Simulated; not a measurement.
# WSe2: response to strain

WSe2 is deformed so: equal xx and yy strain of -3 %. What stress and forces result, by LAPW, PAW and all-electron datasets made for the crystal?

Computed with an electronic-structure code (DFT PBE, scalar-relativistic, unless a step's input says otherwise).

### Step 1. The starting structure

The structure is hexagonal, space group P6_3/mmc (No. 194). Conventional cell: a = 3.290 Å, b = 3.290 Å, c = 12.970 Å, α = 90.00°, β = 90.00°, γ = 120.00°. W (site symmetry -6m2) has 6 Se at 2.53 Å as nearest neighbours. Se (site symmetry 3m) is surrounded by 3 W at 2.53 Å.

Structure file:

```cif
data_structure
_symmetry_space_group_name_H-M 'P 1'
_symmetry_Int_Tables_number 1
_cell_length_a 3.2900
_cell_length_b 3.2900
_cell_length_c 12.9700
_cell_angle_alpha 90.000
_cell_angle_beta 90.000
_cell_angle_gamma 120.000
_cell_volume 121.58
loop_
_atom_site_label
_atom_site_type_symbol
_atom_site_fract_x
_atom_site_fract_y
_atom_site_fract_z
_atom_site_occupancy
W1 W 0.33333 0.66667 0.25000 1
W2 W 0.66667 0.33333 0.75000 1
Se1 Se 0.33333 0.66667 0.62100 1
Se2 Se 0.66667 0.33333 0.12100 1
Se3 Se 0.33333 0.66667 0.87900 1
Se4 Se 0.66667 0.33333 0.37900 1
```

Atoms are numbered in the order of the input: W1, W2, Se3, Se4, Se5, Se6.

### Step 2. After the deformation

Space group P6_3/mmc before, P6_3/mmc after.

### Step 3. Full-potential LAPW

Input file input.yaml:

```yaml
crystal:
  lattice:
    - [3.191298497, 0.0, 0.0]
    - [-1.5956492484, 2.7637455694, 0.0]
    - [0.0, 0.0, 12.97]
  atoms:
    - { symbol: W, position: [0.3333333333, 0.6666666667, 0.25] }
    - { symbol: W, position: [0.6666666667, 0.3333333333, 0.75] }
    - { symbol: Se, position: [0.3333333333, 0.6666666667, 0.621] }
    - { symbol: Se, position: [0.6666666667, 0.3333333333, 0.121] }
    - { symbol: Se, position: [0.3333333333, 0.6666666667, 0.879] }
    - { symbol: Se, position: [0.6666666667, 0.3333333333, 0.379] }
kpoints:
  mp_grid: { grid: [11, 11, 3] }
  band_path:
    path:
      - [0.0, 0.0, 0.0]
      - [0.5, 0.0, 0.0]
      - [0.3333333333, 0.3333333333, 0.0]
      - [0.0, 0.0, 0.0]
      - [0.0, 0.0, 0.5]
      - [0.5, 0.0, 0.5]
      - [0.3333333333, 0.3333333333, 0.5]
      - [0.0, 0.0, 0.5]
      - [0.5, 0.0, 0.5]
    npoints: 5
scf:
  occupations: { method: fermi_dirac, width: 0.08 }
hamiltonian:
  xc: pbe
  pseudopotentials: { kind: all_electron, lapw: { basis_error: 0.0005 } }
output:
  forces: true
  stress: true
  eigenvalues: true
```

Command:

```console
> dft run input.yaml --threads 2 --pin off --max-ram 6144MiB --backend cpu --events-out ev --progress --plain --runs-dir out
```

What it wrote:

```text
LAPW: plane waves up to 9.631 Å⁻¹, error target 5.0e-4 eV per atom; small_component_spin mean_spin; Se in spheres of 1.187 Å, 24 of its electrons in bands, Dirac shells []; W in spheres of 1.302 Å, 44 of its electrons in bands, Dirac shells []
Engine: dft
Pseudopotentials: kind: all_electron
Pseudopotential: W, LAPW, valence charge 44, Koelling and Harmon's equation, gaussian nucleus
Pseudopotential: Se, LAPW, valence charge 24, Koelling and Harmon's equation, gaussian nucleus
Functional definition: PBE
  parameter kappa = 0.804
  parameter beta = 0.06672455060314922
  exchange = pbe_x(kappa = kappa, mu = beta*pi^2/3)
  correlation = pbe_c(beta = beta)
Crystal: 6 atoms, lattice volume = 114.395 Å³
Basis set: ecut = 353.3793486583935 eV, 1719 PW (Γ), exchange–correlation at level 2
Bands: 111, of which v1, the nominal top of the filled ones, is band 92 counted from 1 (91 counted from 0)
Symmetry: 24 space group operations
Space group: P63/mmc (ITA 194), of the structure as read, at distance tolerance 4.9e-5 Å
k-points: 32 of 363
Non-local potential: W, projectors of the file, none
Non-local potential: Se, projectors of the file, none
Initial density: superposition of atomic densities (chi_scale 0.1, normalization cell, long waves kept (reshape's long-wave potential 0.10 eV rms))
Initial wavefunctions: plane waves of lowest kinetic energy (no species holds an atomic orbital)
Functional: x = pbe(κ = 0.804, μ = 0.2195149727645171), c = pbe(β = 0.06672455060314922)
iter 1 solved again at ethr=1.37e-3 eV; its pass at ethr=1.00e-1 eV (dr2=2.52e0 eV) is discarded
SCF iter   1: F=—  HF=-1142910.611268 eV  |F-HF|=—  |Δ(HF+E_count)|=         —  Δρ=2.88e-2  dr2=2.52e0  ethr=1.37e-3  ⟨swp⟩=2.1  Hψ=21866  notcnv=0
preconditioner: auto → Resta (q_TF=auto, 2.953 Å⁻¹)  ε∞=2.6  [insulator: Δε(μ)=1.040 eV  Ē_g=21.961 eV  σ=0.080 eV  W_gap=1.00  n_scr=54 (ndim 8)  ℏωp=27.8 eV  f_vac=0.141  D(μ)=0.00/eV (n_scr^D=0)  ε∞_Penn≈2.6]
SCF iter   2: F=—  HF=-1142910.042723 eV  |F-HF|=—  |Δ(HF+E_count)|=   5.69e-1  Δρ=1.59e-2  dr2=3.11e-1  ethr=1.37e-3  ⟨swp⟩=3.0  Hψ=11099  notcnv=0
SCF iter   3: F=—  HF=-1142909.988076 eV  |F-HF|=—  |Δ(HF+E_count)|=   5.46e-2  Δρ=6.45e-3  dr2=1.65e-1  ethr=1.69e-4  ⟨swp⟩=2.0  Hψ=10501  notcnv=0
SCF iter   4: F=—  HF=-1142909.968933 eV  |F-HF|=—  |Δ(HF+E_count)|=         —  Δρ=3.81e-3  dr2=3.45e-2  ethr=8.95e-5  ⟨swp⟩=2.0  Hψ=10660  notcnv=0
the basis was enlarged: its passes take 1.1 MiB over the memory plan, 2 of 2 planned eigensolver slots
iter 5 solved again at ethr=1.08e-6 eV; its pass at ethr=1.87e-5 eV (dr2=1.99e-3 eV) is discarded
SCF iter   5: F=—  HF=-1142909.965919 eV  |F-HF|=—  |Δ(HF+E_count)|=   3.01e-3  Δρ=1.16e-3  dr2=1.98e-3  ethr=1.08e-6  ⟨swp⟩=2.0  Hψ=17668  notcnv=0
SCF iter   6: F=—  HF=-1142909.965703 eV  |F-HF|=—  |Δ(HF+E_count)|=   2.16e-4  Δρ=4.65e-4  dr2=3.21e-4  ethr=1.08e-6  ⟨swp⟩=2.0  Hψ=10435  notcnv=0
SCF iter   7: F=—  HF=-1142909.966001 eV  |F-HF|=—  |Δ(HF+E_count)|=   2.99e-4  Δρ=1.25e-4  dr2=3.40e-5  ethr=1.74e-7  ⟨swp⟩=3.0  Hψ=10710  notcnv=0
SCF iter   8: F=—  HF=-1142909.966030 eV  |F-HF|=—  |Δ(HF+E_count)|=   2.86e-5  Δρ=3.86e-5  dr2=2.56e-6  ethr=1.85e-8  ⟨swp⟩=3.0  Hψ=10802  notcnv=0
SCF iter   9: F=—  HF=-1142909.966033 eV  |F-HF|=—  |Δ(HF+E_count)|=   3.57e-6  Δρ=1.17e-5  dr2=2.63e-7  ethr=1.39e-9  ⟨swp⟩=3.0  Hψ=10852  notcnv=0
SCF iter  10: F=-1142909.966034 eV  HF=-1142909.966033 eV  |F-HF|=5.77e-8  |Δ(HF+E_count)|=   5.01e-8  Δρ=4.65e-6  dr2=3.37e-8  ethr=1.43e-10  ⟨swp⟩=3.0  Hψ=10759  notcnv=0
SCF 1 converged in 10 iterations: F = -1142909.966034 eV  dr2 = 3.37e-8
NSCF: frozen V_eff on 41 k-points
SCF converged after 10 iterations
Free energy (F): -1142909.966034 eV
Harris-Foulkes:  -1142909.966033 eV  (|F-HF|=5.77e-8)
Internal energy: -1142909.965951 eV  (E = F + TS)
E sigma→0 (E₀):  -1142909.965992 eV
Entropy (-TS):   -0.000083 eV (-0.014 meV/atom)
Fermi energy:    16.709219 eV
--- Per-component energies (eV) ---
  E_band       = -15554.004179
  E_kinetic    = 1254566.137339
  E_xc         = -27256.975060
  E_electrostatic = -2370219.128230  (all electrons and nuclei)
  E_smearing   = -0.000083  (= −TS)
  E_closure    = 0.000000  (closes the sum)
  E_atoms      = -1142870.265275  (free atoms, spherical and without spin; not in F)
  Σ components = -1142909.966034   (vs F -1142909.966034, Δ=0.00e0)
  Basis errors (estimates in eV, not in F): energy 2.3e-4 per atom: plane waves 2.1e-4 (1.1e-4 summed), levels above the bands 3.0e-61, relativity 3.1e-8, radial functions 2.0e-5, core shells 1.3e-7; eigenvalues (radial functions only) 7.0e-7; not estimated: angular momenta, meshes, grids; target (lapw.basis_error) 5.0e-4; muffin-tin radii Se 1.187 Å, W 1.302 Å
--- Forces (eV/Å), atoms counted from 1 ---
  atom   1  W     -0.00000000    -0.00000000    -0.00000000
  atom   2  W      0.00000000     0.00000000     0.00000000
  atom   3  Se     0.00000000    -0.00000000    -0.89445564
  atom   4  Se     0.00000000     0.00000000    -0.89445564
  atom   5  Se     0.00000000    -0.00000000     0.89445564
  atom   6  Se    -0.00000000     0.00000000     0.89445564
  max |Σ_I F_I| component: 1.11e-16 eV/Å
--- Stress (GPa, compression-positive) ---
       14.233954      -0.000000      -0.000000
       -0.000000      14.233954      -0.000000
       -0.000000      -0.000000      11.747642
  P = ⅓ Tr σ = 13.4052 GPa (134.052 kbar)
--- Band table (eV; the first three rows and the last of 32) ---
  k-point 0: bands = ["-401.7746", "-401.7746", "-401.7635", "-401.7635", "-401.7635", "-401.7635", "-216.8309", "-216.8309", "-216.8309", "-216.8309", "-216.8200", "-216.8200", "-216.8168", "-216.8168", "-216.8168", "-216.8168", "-191.8134", "-191.8134", "-191.8134", "-191.8134", "-131.2953", "-131.2953", "-131.2953", "-131.2953", "-131.2953", "-131.2953", "-131.2953", "-131.2953", "-131.2551", "-131.2551", "-131.2551", "-131.2551", "-57.7427", "-57.7427", "-31.5265", "-31.5265", "-31.5264", "-31.5264", "-31.5257", "-31.5257", "-31.5256", "-31.5256", "-31.4982", "-31.4982", "-31.4979", "-31.4979", "-31.4970", "-31.4970", "-31.4967", "-31.4967", "-31.4873", "-31.4869", "-31.4850", "-31.4847", "-22.1225", "-22.1225", "-21.8939", "-21.8939", "-21.8939", "-21.8939", "-12.0034", "-12.0034", "-12.0034", "-12.0034", "-11.9922", "-11.9922", "-11.9919", "-11.9919", "-11.9918", "-11.9918", "-11.9918", "-11.9918", "-11.9750", "-11.9750", "0.6590", "0.9117", "1.9128", "2.3455", "8.8424", "9.9502", "12.4215", "13.7249", "13.7249", "13.7388", "13.7388", "14.9153", "14.9609", "14.9609", "15.0095", "15.0095", "15.0472", "16.2285", "19.3198", "19.3198", "19.3708", "19.3708", "19.4191", "19.4191", "19.6240", "19.6240", "21.4586", "22.0169", "24.5935", "24.6658", "25.1107", "26.1400", "26.8783", "26.8783", "27.3844", "27.3844", "27.7489"]
  k-point 1: bands = ["-401.7746", "-401.7746", "-401.7635", "-401.7635", "-401.7635", "-401.7635", "-216.8309", "-216.8309", "-216.8309", "-216.8309", "-216.8200", "-216.8200", "-216.8168", "-216.8168", "-216.8168", "-216.8168", "-191.8134", "-191.8134", "-191.8134", "-191.8134", "-131.2953", "-131.2953", "-131.2953", "-131.2953", "-131.2953", "-131.2953", "-131.2953", "-131.2953", "-131.2551", "-131.2551", "-131.2551", "-131.2551", "-57.7427", "-57.7427", "-31.5264", "-31.5264", "-31.5264", "-31.5264", "-31.5256", "-31.5256", "-31.5256", "-31.5256", "-31.4982", "-31.4982", "-31.4980", "-31.4980", "-31.4969", "-31.4969", "-31.4968", "-31.4968", "-31.4872", "-31.4870", "-31.4849", "-31.4847", "-22.1225", "-22.1225", "-21.8939", "-21.8939", "-21.8939", "-21.8939", "-12.0034", "-12.0034", "-12.0034", "-12.0034", "-11.9922", "-11.9922", "-11.9919", "-11.9919", "-11.9918", "-11.9918", "-11.9918", "-11.9918", "-11.9750", "-11.9750", "0.7103", "0.8334", "2.0340", "2.2470", "9.0621", "9.5923", "12.9467", "13.7283", "13.7283", "13.7352", "13.7352", "13.9727", "14.9731", "14.9731", "14.9974", "14.9974", "15.7184", "16.1118", "19.3217", "19.3217", "19.3376", "19.3376", "19.4905", "19.4905", "19.5833", "19.5833", "21.6148", "21.8945", "24.7094", "24.8935", "24.9656", "25.5633", "26.9888", "26.9888", "27.2389", "27.2389", "28.1054"]
  k-point 2: bands = ["-401.7746", "-401.7746", "-401.7635", "-401.7635", "-401.7635", "-401.7635", "-216.8309", "-216.8309", "-216.8309", "-216.8309", "-216.8200", "-216.8200", "-216.8168", "-216.8168", "-216.8168", "-216.8168", "-191.8134", "-191.8134", "-191.8134", "-191.8134", "-131.2953", "-131.2953", "-131.2953", "-131.2953", "-131.2953", "-131.2953", "-131.2953", "-131.2953", "-131.2551", "-131.2551", "-131.2551", "-131.2551", "-57.7414", "-57.7414", "-31.5264", "-31.5263", "-31.5259", "-31.5259", "-31.5258", "-31.5257", "-31.5252", "-31.5251", "-31.4983", "-31.4983", "-31.4980", "-31.4980", "-31.4973", "-31.4971", "-31.4970", "-31.4967", "-31.4870", "-31.4867", "-31.4847", "-31.4844", "-22.1169", "-22.1169", "-21.9205", "-21.9205", "-21.9000", "-21.9000", "-12.0035", "-12.0035", "-12.0030", "-12.0030", "-11.9923", "-11.9923", "-11.9919", "-11.9919", "-11.9918", "-11.9918", "-11.9911", "-11.9911", "-11.9759", "-11.9759", "0.8011", "1.0536", "1.9918", "2.4118", "9.0205", "10.1293", "12.3118", "13.3201", "13.3473", "13.8610", "13.8828", "14.1871", "14.7206", "14.7769", "14.8851", "14.9676", "15.4431", "16.0547", "18.9356", "19.0641", "19.1063", "19.1089", "19.2142", "19.4554", "19.5225", "19.6318", "22.1856", "22.6874", "24.7376", "25.2776", "25.7778", "26.3131", "26.3527", "26.5577", "27.3535", "27.5257", "27.8726"]
  k-point 31: bands = ["-401.7746", "-401.7746", "-401.7635", "-401.7635", "-401.7635", "-401.7635", "-216.8309", "-216.8309", "-216.8309", "-216.8309", "-216.8200", "-216.8200", "-216.8168", "-216.8168", "-216.8168", "-216.8168", "-191.8134", "-191.8134", "-191.8134", "-191.8134", "-131.2953", "-131.2953", "-131.2953", "-131.2953", "-131.2953", "-131.2953", "-131.2953", "-131.2953", "-131.2551", "-131.2551", "-131.2551", "-131.2551", "-57.7246", "-57.7246", "-31.5244", "-31.5244", "-31.5228", "-31.5228", "-31.5215", "-31.5215", "-31.5214", "-31.5214", "-31.5009", "-31.5007", "-31.4998", "-31.4998", "-31.4985", "-31.4983", "-31.4982", "-31.4982", "-31.4839", "-31.4839", "-31.4812", "-31.4811", "-22.1556", "-22.1556", "-22.0829", "-22.0829", "-22.0440", "-22.0440", "-12.0028", "-12.0028", "-12.0001", "-12.0001", "-11.9968", "-11.9968", "-11.9956", "-11.9956", "-11.9882", "-11.9882", "-11.9872", "-11.9872", "-11.9809", "-11.9809", "3.4501", "3.4588", "3.4952", "3.5019", "10.1894", "10.2049", "10.2767", "10.3191", "11.5604", "11.5638", "11.9808", "12.0556", "12.6235", "12.7111", "13.4774", "13.6130", "15.8460", "15.9869", "18.1419", "18.1652", "18.5221", "19.1036", "19.6540", "19.7668", "21.0228", "21.2996", "22.3166", "22.5566", "22.8558", "23.7590", "24.9645", "25.3999", "27.3367", "27.4524", "27.7780", "27.8241", "28.1091"]
```

It took 2.4 min on 2 threads of Arm Neoverse V2, shared host; peak memory 1.2 GiB.

Read from it: pressure 13.41 GPa; gap 1.00 eV; largest force 0.894 eV/Å.

[end of part 1 of 3]
